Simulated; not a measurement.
# CH4BClO (built from SMILES CB(O)Cl): a barrier at many levels of theory, part 2 of 4

Gaussian basis. The steps go on from the part before.

### Step 7. PBE0-D4/def2-TZVPP

The inputs:

r/in.yaml

```yaml
crystal:
  periodic: [false, false, false]
  atoms:
    - {symbol: B, position_ang: [-0.465833, -0.159633, -0.515820]}
    - {symbol: C, position_ang: [0.417148, 0.547111, 0.563826]}
    - {symbol: O, position_ang: [-0.430060, -1.476148, -0.810280]}
    - {symbol: H, position_ang: [0.208497, -1.958780, -0.279041]}
    - {symbol: Cl, position_ang: [-1.621281, 0.796320, -1.456309]}
    - {symbol: H, position_ang: [-0.217569, 1.040894, 1.305189]}
    - {symbol: H, position_ang: [1.013443, 1.339495, 0.102365]}
    - {symbol: H, position_ang: [1.095554, -0.129259, 1.090072]}
basis:
  gaussian: {orbitals: def2-TZVPP}
hamiltonian: {xc: pbe0, dispersion: d4}
output: {orbitals: {seedname: orbitals}}
```

ts/in.yaml

```yaml
crystal:
  periodic: [false, false, false]
  atoms:
    - {symbol: B, position_ang: [-0.628649, -0.352449, -0.730051]}
    - {symbol: C, position_ang: [0.464776, 0.320170, 0.555427]}
    - {symbol: O, position_ang: [-0.461424, -1.606229, -0.873927]}
    - {symbol: H, position_ang: [0.301459, -0.884289, 0.085357]}
    - {symbol: Cl, position_ang: [-1.622027, 0.914354, -1.428233]}
    - {symbol: H, position_ang: [-0.263394, 0.759208, 1.233982]}
    - {symbol: H, position_ang: [1.009893, 1.070279, -0.013357]}
    - {symbol: H, position_ang: [1.199267, -0.221045, 1.170800]}
basis:
  gaussian: {orbitals: def2-TZVPP}
hamiltonian: {xc: pbe0, dispersion: d4}
output: {orbitals: {seedname: orbitals}}
```

p/in.yaml

```yaml
crystal:
  periodic: [false, false, false]
  atoms:
    - {symbol: B, position_ang: [-1.370591, -0.716427, -1.582731]}
    - {symbol: C, position_ang: [0.851950, 0.339366, 0.956879]}
    - {symbol: O, position_ang: [-1.000457, -1.858426, -1.491247]}
    - {symbol: H, position_ang: [0.713703, -0.668004, 0.564713]}
    - {symbol: Cl, position_ang: [-1.895768, 0.873678, -1.718578]}
    - {symbol: H, position_ang: [-0.084616, 0.700919, 1.381832]}
    - {symbol: H, position_ang: [1.170142, 1.006172, 0.155267]}
    - {symbol: H, position_ang: [1.615537, 0.322722, 1.733864]}
basis:
  gaussian: {orbitals: def2-TZVPP}
hamiltonian: {xc: pbe0, dispersion: d4}
output: {orbitals: {seedname: orbitals}}
```

One command serves all of them, each in its own folder.

On the command line:

```bash
dft run in.yaml --threads 2 --pin off --events-out ev --progress --plain --max-ram 4352MiB
```

Log of r, cut to the lines that bear on the results:

```text
Functional definition: PBE0
  name "PBE0"
  cite "Adamo & Barone, J. Chem. Phys. 110, 6158 (1999) doi:10.1063/1.478522"
  cite "Perdew, Burke & Ernzerhof, Phys. Rev. Lett. 77, 3865 (1996) doi:10.1103/PhysRevLett.77.3865"
  parent pbe
[...]
1061 factors; their error is unknown
[...]
mean field -16344.58511100 eV, -600.6524240716 hartree, gradient 1.3e-5 eV, S^2 0.000000; 0 other end points of the search recorded, 0 dependent functions left out
reference -16344.58513878 eV, -600.6524250923 hartree; 20, 20 occupied and 171, 171 virtual orbitals, 1061 factors
Total energy: -16344.69822649 eV, -600.6565809893 hartree
```

Log of ts, cut to the lines that bear on the results:

```text
Functional definition: PBE0
  name "PBE0"
  cite "Adamo & Barone, J. Chem. Phys. 110, 6158 (1999) doi:10.1063/1.478522"
  cite "Perdew, Burke & Ernzerhof, Phys. Rev. Lett. 77, 3865 (1996) doi:10.1103/PhysRevLett.77.3865"
  parent pbe
[...]
1061 factors; their error is unknown
[...]
mean field -16341.84694912 eV, -600.5517984783 hartree, gradient 6.9e-5 eV, S^2 0.000000; 0 other end points of the search recorded, 0 dependent functions left out
reference -16341.84697675 eV, -600.5517994937 hartree; 20, 20 occupied and 171, 171 virtual orbitals, 1061 factors
Total energy: -16341.96031477 eV, -600.5559645893 hartree
```

Output in p, cut to the lines that bear on the results:

```text
Functional definition: PBE0
  name "PBE0"
  cite "Adamo & Barone, J. Chem. Phys. 110, 6158 (1999) doi:10.1063/1.478522"
  cite "Perdew, Burke & Ernzerhof, Phys. Rev. Lett. 77, 3865 (1996) doi:10.1103/PhysRevLett.77.3865"
  parent pbe
[...]
1061 factors; their error is unknown
[...]
mean field -16343.58340089 eV, -600.6156119041 hartree, gradient 7.9e-5 eV, S^2 0.000000; 0 other end points of the search recorded, 0 dependent functions left out
reference -16343.58343264 eV, -600.6156130706 hartree; 20, 20 occupied and 171, 171 virtual orbitals, 1061 factors
Total energy: -16343.67907397 eV, -600.6191278249 hartree
```

They took 1.4 s (r), 1.6 s (ts), 1.4 s (p) on 2 threads of Intel Xeon 6975P-C, shared host.

At this level: barrier 2.738 eV, step energy +1.019 eV.

Fields of r:

The fields below are evaluated on a grid from the run's orbitals.

Frontier orbitals at PBE0-D4/def2-TZVPP, with the share of their density that lies nearest to each atom:

| orbital | energy (eV) | lies on |
| --- | --- | --- |
| HOMO | -8.69 | Cl5 80 %; C2 7 % |
| LUMO | 0.18 | B1 55 %; O3 13 %; Cl5 13 % |

ELF in a plane through or near 6 of the atoms.

Values, 10 rows by 14 columns:
```
0.00 0.00 0.00 0.00 0.00 0.00 0.00 0.00 0.00 0.00 0.00 0.00 0.00 0.00
0.00 0.00 0.00 0.00 0.00 0.00 0.00 0.00 0.00 0.00 0.00 0.00 0.00 0.00
0.00 0.00 0.00 0.00 0.08 0.35 0.11 0.00 0.01 0.09 0.02 0.00 0.00 0.00
0.00 0.00 0.00 0.20 0.90 1.00 0.94 0.06 0.37 0.97 0.58 0.08 0.00 0.00
0.00 0.00 0.01 0.11 0.57 0.93 0.80 0.28 0.32 0.68 0.78 0.66 0.16 0.00
0.00 0.00 0.03 0.24 0.62 0.39 0.80 0.53 0.65 0.74 0.78 0.61 0.11 0.00
0.00 0.00 0.01 0.06 0.17 0.13 0.10 0.54 0.87 0.67 0.30 0.05 0.00 0.00
0.00 0.00 0.00 0.00 0.00 0.03 0.66 0.89 0.56 0.48 0.87 0.56 0.03 0.00
0.00 0.00 0.00 0.00 0.00 0.04 0.45 0.70 0.73 0.63 0.45 0.15 0.00 0.00
0.00 0.00 0.00 0.00 0.00 0.00 0.00 0.02 0.03 0.02 0.01 0.00 0.00 0.00
```
The map spans 8.6 Å across and 9.4 Å up, centred on the molecule. Atoms in the plane (x, y in Å): B1 (0.6, -0.4), C2 (-0.9, 0.1), O3 (1.7, 0.4), H4 (1.5, 1.4), Cl5 (1.0, -2.1), H8 (-1.0, 1.2).

On the surface of density 0.002 e/bohr³ the electrostatic potential runs from -1.19 V near O3 to 2.52 V near H4.

Fields of ts:

Orbitals, density, ELF and potential are computed afterwards from the orbital file.

Frontier orbitals at PBE0-D4/def2-TZVPP, with the share of their density that lies nearest to each atom:

| orbital | energy (eV) | lies on |
| --- | --- | --- |
| HOMO | -8.08 | O3 57 %; C2 14 %; H4 9 % |
| LUMO | 0.38 | B1 49 %; O3 22 %; Cl5 14 % |

ELF in a plane through or near 6 of the atoms.

Values, 10 rows by 14 columns:
```
0.00 0.00 0.00 0.00 0.00 0.00 0.00 0.00 0.00 0.00 0.00 0.00 0.00 0.00
0.00 0.00 0.01 0.09 0.20 0.19 0.03 0.00 0.00 0.00 0.00 0.00 0.00 0.00
0.00 0.05 0.31 0.70 0.84 0.82 0.24 0.00 0.02 0.02 0.00 0.00 0.00 0.00
0.00 0.26 0.73 0.50 0.46 0.84 0.15 0.07 0.32 0.21 0.03 0.00 0.00 0.00
0.00 0.30 0.74 0.84 0.63 0.82 0.28 0.56 0.55 0.53 0.18 0.02 0.00 0.00
0.00 0.03 0.08 0.13 0.27 0.65 0.44 0.87 0.47 0.98 0.94 0.34 0.00 0.00
0.00 0.00 0.01 0.27 0.74 0.62 0.59 0.82 0.51 0.93 0.97 0.28 0.00 0.00
0.00 0.00 0.03 0.43 0.82 0.86 0.75 0.24 0.02 0.05 0.10 0.00 0.00 0.00
0.00 0.00 0.00 0.11 0.34 0.50 0.33 0.10 0.00 0.00 0.00 0.00 0.00 0.00
0.00 0.00 0.00 0.00 0.00 0.01 0.00 0.00 0.00 0.00 0.00 0.00 0.00 0.00
```
The map spans 9.1 Å across and 8.1 Å up, centred on the molecule. Atoms in the plane (x, y in Å): B1 (-1.0, -0.2), C2 (0.8, 0.2), O3 (-1.2, -1.4), H4 (0.1, -0.9), Cl5 (-2.0, 1.3), H8 (1.6, -0.5).

On the surface of density 0.002 e/bohr³ the electrostatic potential runs from -1.85 V near O3 to 1.75 V near H8.

Fields of p:

The fields below are evaluated on a grid from the run's orbitals.

Frontier orbitals at PBE0-D4/def2-TZVPP, with the share of their density that lies nearest to each atom:

| orbital | energy (eV) | lies on |
| --- | --- | --- |
| HOMO | -9.91 | O3 58 %; Cl5 28 %; B1 10 % |
| LUMO | -0.09 | B1 40 %; Cl5 31 %; O3 16 % |

ELF in a plane through or near 6 of the atoms.

Values, 10 rows by 14 columns:
```
0.00 0.00 0.00 0.00 0.00 0.00 0.00 0.00 0.00 0.00 0.00 0.00 0.00 0.00
0.00 0.00 0.00 0.00 0.00 0.00 0.00 0.00 0.00 0.04 0.06 0.02 0.00 0.00
0.00 0.00 0.00 0.00 0.01 0.09 0.24 0.00 0.13 0.66 0.78 0.48 0.06 0.00
0.00 0.00 0.13 0.59 0.25 0.74 0.99 0.18 0.25 0.83 0.68 0.72 0.18 0.00
0.00 0.01 0.86 1.00 0.95 0.77 0.99 0.44 0.17 0.72 0.54 0.64 0.16 0.00
0.00 0.01 0.78 0.98 0.90 0.47 0.52 0.09 0.10 0.39 0.16 0.40 0.07 0.00
0.00 0.00 0.03 0.15 0.22 0.55 0.40 0.02 0.45 0.75 0.41 0.78 0.42 0.03
0.00 0.00 0.00 0.00 0.02 0.06 0.03 0.01 0.70 0.84 0.30 0.90 0.59 0.04
0.00 0.00 0.00 0.00 0.00 0.00 0.00 0.00 0.24 0.52 0.57 0.46 0.14 0.00
0.00 0.00 0.00 0.00 0.00 0.00 0.00 0.00 0.00 0.01 0.01 0.01 0.00 0.00
```
The map spans 9.9 Å across and 8.2 Å up, centred on the molecule. Atoms in the plane (x, y in Å): B1 (2.2, 0.2), C2 (-1.3, 0.0), O3 (2.2, 1.4), H4 (-0.7, 0.9), Cl5 (2.2, -1.5), H8 (-2.4, 0.3).

On the surface of density 0.002 e/bohr³ the electrostatic potential runs from -1.52 V near O3 to 1.37 V near B1.

### Step 8. B3LYP-D4/def2-TZVPP

The same edit goes into each in.yaml of step 7 (r, ts, p):

```diff
-hamiltonian: {xc: pbe0, dispersion: d4}
-output: {orbitals: {seedname: orbitals}}
+hamiltonian: {xc: {name: B3LYP}, dispersion: d4}
```

The same command starts each run, in its folder.

On the command line:

```bash
dft run in.yaml --threads 2 --pin off --events-out ev --progress --plain --max-ram 4352MiB
```

Output in r, cut to the lines that bear on the results:

```text
Functional definition: B3LYP
  name "B3LYP"
  cite "Stephens, Devlin, Chabalowski & Frisch, J. Phys. Chem. 98, 11623 (1994) doi:10.1021/j100096a001"
  cite "Becke, Phys. Rev. A 38, 3098 (1988) doi:10.1103/PhysRevA.38.3098"
  cite "Lee, Yang & Parr, Phys. Rev. B 37, 785 (1988) doi:10.1103/PhysRevB.37.785"
  cite "Vosko, Wilk & Nusair, Can. J. Phys. 58, 1200 (1980) doi:10.1139/p80-159"
[...]
1049 factors; their error is unknown
[...]
mean field -16353.83836657 eV, -600.9924749417 hartree, gradient 1.3e-5 eV, S^2 0.000000; 0 other end points of the search recorded, 0 dependent functions left out
reference -16353.83861102 eV, -600.9924839249 hartree; 20, 20 occupied and 171, 171 virtual orbitals, 1049 factors
Total energy: -16354.05752027 eV, -601.0005286914 hartree
```

ts printed, cut to the lines that bear on the results:

```text
Functional definition: B3LYP
  name "B3LYP"
  cite "Stephens, Devlin, Chabalowski & Frisch, J. Phys. Chem. 98, 11623 (1994) doi:10.1021/j100096a001"
  cite "Becke, Phys. Rev. A 38, 3098 (1988) doi:10.1103/PhysRevA.38.3098"
  cite "Lee, Yang & Parr, Phys. Rev. B 37, 785 (1988) doi:10.1103/PhysRevB.37.785"
  cite "Vosko, Wilk & Nusair, Can. J. Phys. 58, 1200 (1980) doi:10.1139/p80-159"
[...]
1049 factors; their error is unknown
[...]
mean field -16351.04076692 eV, -600.8896650509 hartree, gradient 3.5e-5 eV, S^2 0.000000; 0 other end points of the search recorded, 0 dependent functions left out
reference -16351.04100740 eV, -600.8896738881 hartree; 20, 20 occupied and 171, 171 virtual orbitals, 1049 factors
Total energy: -16351.26060128 eV, -600.8977438145 hartree
```

Log of p, cut to the lines that bear on the results:

```text
Functional definition: B3LYP
  name "B3LYP"
  cite "Stephens, Devlin, Chabalowski & Frisch, J. Phys. Chem. 98, 11623 (1994) doi:10.1021/j100096a001"
  cite "Becke, Phys. Rev. A 38, 3098 (1988) doi:10.1103/PhysRevA.38.3098"
  cite "Lee, Yang & Parr, Phys. Rev. B 37, 785 (1988) doi:10.1103/PhysRevB.37.785"
  cite "Vosko, Wilk & Nusair, Can. J. Phys. 58, 1200 (1980) doi:10.1139/p80-159"
[...]
1049 factors; their error is unknown
[...]
mean field -16353.10298173 eV, -600.9654500474 hartree, gradient 8.7e-5 eV, S^2 0.000000; 0 other end points of the search recorded, 0 dependent functions left out
reference -16353.10325253 eV, -600.9654599990 hartree; 20, 20 occupied and 171, 171 virtual orbitals, 1049 factors
Total energy: -16353.27840405 eV, -600.9718966987 hartree
```

Wall times: 1.5 s (r), 1.6 s (ts), 1.4 s (p) on 2 threads of Intel Xeon 6975P-C, shared host; peak memory 0.41 GiB.

Barrier 2.797 eV; end less start +0.779 eV.

### Step 9. r2SCAN0-D4/def2-TZVPP

The same edit goes into each in.yaml of step 8 (r, ts, p):

```diff
-hamiltonian: {xc: {name: B3LYP}, dispersion: d4}
+hamiltonian: {xc: {name: r2SCAN0}, dispersion: d4}
```

Each run has its own folder and the same command.

On the command line:

```bash
dft run in.yaml --threads 2 --pin off --events-out ev --progress --plain --max-ram 4352MiB
```

Log of r, cut to the lines that bear on the results:

```text
Functional definition: r2SCAN0
  name "r2SCAN0"
  cite "Bursch, Neugebauer, Ehlert & Grimme, J. Chem. Phys. 156, 134105 (2022) doi:10.1063/5.0086040"
  cite "Furness, Kaplan, Ning, Perdew & Sun, J. Phys. Chem. Lett. 11, 8208 (2020) doi:10.1021/acs.jpclett.0c02405"
  cite "Furness, Kaplan, Ning, Perdew & Sun, J. Phys. Chem. Lett. 11, 9248 (2020) doi:10.1021/acs.jpclett.0c03077"
  parent r2scan
[...]
1061 factors; their error is unknown
[...]
mean field -16349.75688370 eV, -600.8424832129 hartree, gradient 3.4e-5 eV, S^2 0.000000; 0 other end points of the search recorded, 0 dependent functions left out
reference -16349.75689197 eV, -600.8424835167 hartree; 20, 20 occupied and 171, 171 virtual orbitals, 1061 factors
Total energy: -16349.79457925 eV, -600.8438684985 hartree
```

ts printed, cut to the lines that bear on the results:

```text
Functional definition: r2SCAN0
  name "r2SCAN0"
  cite "Bursch, Neugebauer, Ehlert & Grimme, J. Chem. Phys. 156, 134105 (2022) doi:10.1063/5.0086040"
  cite "Furness, Kaplan, Ning, Perdew & Sun, J. Phys. Chem. Lett. 11, 8208 (2020) doi:10.1021/acs.jpclett.0c02405"
  cite "Furness, Kaplan, Ning, Perdew & Sun, J. Phys. Chem. Lett. 11, 9248 (2020) doi:10.1021/acs.jpclett.0c03077"
  parent r2scan
[...]
1061 factors; their error is unknown
[...]
mean field -16346.91553131 eV, -600.7380654382 hartree, gradient 3.2e-5 eV, S^2 0.000000; 0 other end points of the search recorded, 0 dependent functions left out
reference -16346.91553981 eV, -600.7380657506 hartree; 20, 20 occupied and 171, 171 virtual orbitals, 1061 factors
Total energy: -16346.95322274 eV, -600.7394505727 hartree
```

p printed, cut to the lines that bear on the results:

```text
Functional definition: r2SCAN0
  name "r2SCAN0"
  cite "Bursch, Neugebauer, Ehlert & Grimme, J. Chem. Phys. 156, 134105 (2022) doi:10.1063/5.0086040"
  cite "Furness, Kaplan, Ning, Perdew & Sun, J. Phys. Chem. Lett. 11, 8208 (2020) doi:10.1021/acs.jpclett.0c02405"
  cite "Furness, Kaplan, Ning, Perdew & Sun, J. Phys. Chem. Lett. 11, 9248 (2020) doi:10.1021/acs.jpclett.0c03077"
  parent r2scan
[...]
1061 factors; their error is unknown
[...]
mean field -16348.70413229 eV, -600.8037953119 hartree, gradient 1.1e-5 eV, S^2 0.000000; 0 other end points of the search recorded, 0 dependent functions left out
reference -16348.70414205 eV, -600.8037956707 hartree; 20, 20 occupied and 171, 171 virtual orbitals, 1061 factors
Total energy: -16348.73960577 eV, -600.8050989383 hartree
```

Wall times: 2.1 s (r), 2.1 s (ts), 2 s (p) on 2 threads of Intel Xeon 6975P-C, shared host.

This gives 2.841 eV for the barrier and +1.055 eV for the step.

### Step 10. BHLYP-D4/def2-TZVPP

The same edit goes into each in.yaml of step 9 (r, ts, p):

```diff
-hamiltonian: {xc: {name: r2SCAN0}, dispersion: d4}
+hamiltonian: {xc: {name: BHLYP}, dispersion: d4}
```

One command serves all of them, each in its own folder.

On the command line:

```bash
dft run in.yaml --threads 2 --pin off --events-out ev --progress --plain --max-ram 4352MiB
```

r printed, cut to the lines that bear on the results:

```text
Functional definition: BHLYP
  name "BHLYP"
  cite "Becke, J. Chem. Phys. 98, 1372 (1993) doi:10.1063/1.464304"
  cite "Becke, Phys. Rev. A 38, 3098 (1988) doi:10.1103/PhysRevA.38.3098"
  cite "Lee, Yang & Parr, Phys. Rev. B 37, 785 (1988) doi:10.1103/PhysRevB.37.785"
[...]
1187 factors; their error is unknown
[...]
mean field -16351.21162467 eV, -600.8959439573 hartree, gradient 4.0e-5 eV, S^2 0.000000; 0 other end points of the search recorded, 0 dependent functions left out
reference -16351.21178818 eV, -600.8959499661 hartree; 20, 20 occupied and 171, 171 virtual orbitals, 1187 factors
Total energy: -16351.37024178 eV, -600.9017730285 hartree
```

Output in ts, cut to the lines that bear on the results:

```text
Functional definition: BHLYP
  name "BHLYP"
  cite "Becke, J. Chem. Phys. 98, 1372 (1993) doi:10.1063/1.464304"
  cite "Becke, Phys. Rev. A 38, 3098 (1988) doi:10.1103/PhysRevA.38.3098"
  cite "Lee, Yang & Parr, Phys. Rev. B 37, 785 (1988) doi:10.1103/PhysRevB.37.785"
[...]
1187 factors; their error is unknown
[...]
mean field -16348.09722363 eV, -600.7814918300 hartree, gradient 5.3e-5 eV, S^2 0.000000; 0 other end points of the search recorded, 0 dependent functions left out
reference -16348.09738486 eV, -600.7814977554 hartree; 20, 20 occupied and 171, 171 virtual orbitals, 1187 factors
Total energy: -16348.25545272 eV, -600.7873066420 hartree
```

p printed, cut to the lines that bear on the results:

```text
Functional definition: BHLYP
  name "BHLYP"
  cite "Becke, J. Chem. Phys. 98, 1372 (1993) doi:10.1063/1.464304"
  cite "Becke, Phys. Rev. A 38, 3098 (1988) doi:10.1103/PhysRevA.38.3098"
  cite "Lee, Yang & Parr, Phys. Rev. B 37, 785 (1988) doi:10.1103/PhysRevB.37.785"
[...]
1187 factors; their error is unknown
[...]
mean field -16350.27625789 eV, -600.8615698620 hartree, gradient 6.8e-5 eV, S^2 0.000000; 0 other end points of the search recorded, 0 dependent functions left out
reference -16350.27644072 eV, -600.8615765811 hartree; 20, 20 occupied and 171, 171 virtual orbitals, 1187 factors
Total energy: -16350.40758825 eV, -600.8663961638 hartree
```

Wall times: 1.4 s (r), 1.4 s (ts), 1.2 s (p) on 2 threads of Intel Xeon 6975P-C, shared host.

Barrier 3.115 eV; end less start +0.963 eV.

### Step 11. CAM-B3LYP-D4/def2-TZVPP

Each input of step 10 (r, ts, p) changes in the same lines:

```diff
-hamiltonian: {xc: {name: BHLYP}, dispersion: d4}
+hamiltonian: {xc: {name: CAM-B3LYP}, dispersion: d4}
```

The same command starts each run, in its folder.

On the command line:

```bash
dft run in.yaml --threads 2 --pin off --events-out ev --progress --plain --max-ram 4352MiB
```

Log of r, cut to the lines that bear on the results:

```text
Functional definition: CAM-B3LYP
  name "CAM-B3LYP"
  cite "Yanai, Tew & Handy, Chem. Phys. Lett. 393, 51 (2004) doi:10.1016/j.cplett.2004.06.011"
  cite "Iikura, Tsuneda, Yanai & Hirao, J. Chem. Phys. 115, 3540 (2001) doi:10.1063/1.1383587"
  cite "Becke, Phys. Rev. A 38, 3098 (1988) doi:10.1103/PhysRevA.38.3098"
  cite "Lee, Yang & Parr, Phys. Rev. B 37, 785 (1988) doi:10.1103/PhysRevB.37.785"
[...]
  # Exact exchange under (alpha + beta erf(omega r))/r, Becke's under what is left of 1/r.
[...]
1049 factors; their error is unknown
248 factors; integrals over basis functions are off by at most 1.1e-5 eV
[...]
mean field -16351.87082732 eV, -600.9201692080 hartree, gradient 8.1e-5 eV, S^2 0.000000; 0 other end points of the search recorded, 0 dependent functions left out
reference -16351.87094642 eV, -600.9201735846 hartree; 20, 20 occupied and 171, 171 virtual orbitals, 1049 factors
Total energy: -16351.98445393 eV, -600.9243449089 hartree
```

Log of ts, cut to the lines that bear on the results:

```text
Functional definition: CAM-B3LYP
  name "CAM-B3LYP"
  cite "Yanai, Tew & Handy, Chem. Phys. Lett. 393, 51 (2004) doi:10.1016/j.cplett.2004.06.011"
  cite "Iikura, Tsuneda, Yanai & Hirao, J. Chem. Phys. 115, 3540 (2001) doi:10.1063/1.1383587"
  cite "Becke, Phys. Rev. A 38, 3098 (1988) doi:10.1103/PhysRevA.38.3098"
  cite "Lee, Yang & Parr, Phys. Rev. B 37, 785 (1988) doi:10.1103/PhysRevB.37.785"
[...]
  # Exact exchange under (alpha + beta erf(omega r))/r, Becke's under what is left of 1/r.
[...]
1049 factors; their error is unknown
248 factors; integrals over basis functions are off by at most 1.1e-5 eV
[...]
mean field -16348.98216292 eV, -600.8140127492 hartree, gradient 4.4e-5 eV, S^2 0.000000; 0 other end points of the search recorded, 0 dependent functions left out
reference -16348.98228010 eV, -600.8140170556 hartree; 20, 20 occupied and 171, 171 virtual orbitals, 1049 factors
Total energy: -16349.09593124 eV, -600.8181936578 hartree
```

Output in p, cut to the lines that bear on the results:

```text
Functional definition: CAM-B3LYP
  name "CAM-B3LYP"
  cite "Yanai, Tew & Handy, Chem. Phys. Lett. 393, 51 (2004) doi:10.1016/j.cplett.2004.06.011"
  cite "Iikura, Tsuneda, Yanai & Hirao, J. Chem. Phys. 115, 3540 (2001) doi:10.1063/1.1383587"
  cite "Becke, Phys. Rev. A 38, 3098 (1988) doi:10.1103/PhysRevA.38.3098"
  cite "Lee, Yang & Parr, Phys. Rev. B 37, 785 (1988) doi:10.1103/PhysRevB.37.785"
[...]
  # Exact exchange under (alpha + beta erf(omega r))/r, Becke's under what is left of 1/r.
[...]
1049 factors; their error is unknown
248 factors; integrals over basis functions are off by at most 1.6e-5 eV
[...]
mean field -16350.99643441 eV, -600.8880358612 hartree, gradient 4.4e-5 eV, S^2 0.000000; 0 other end points of the search recorded, 0 dependent functions left out
reference -16350.99656681 eV, -600.8880407266 hartree; 20, 20 occupied and 171, 171 virtual orbitals, 1049 factors
Total energy: -16351.09415371 eV, -600.8916269790 hartree
```

Times: 1.7 s (r), 1.7 s (ts), 1.6 s (p) on 2 threads of Intel Xeon 6975P-C, shared host; peak memory 0.47 GiB.

At this level: barrier 2.889 eV, step energy +0.890 eV.

[end of part 2 of 4]
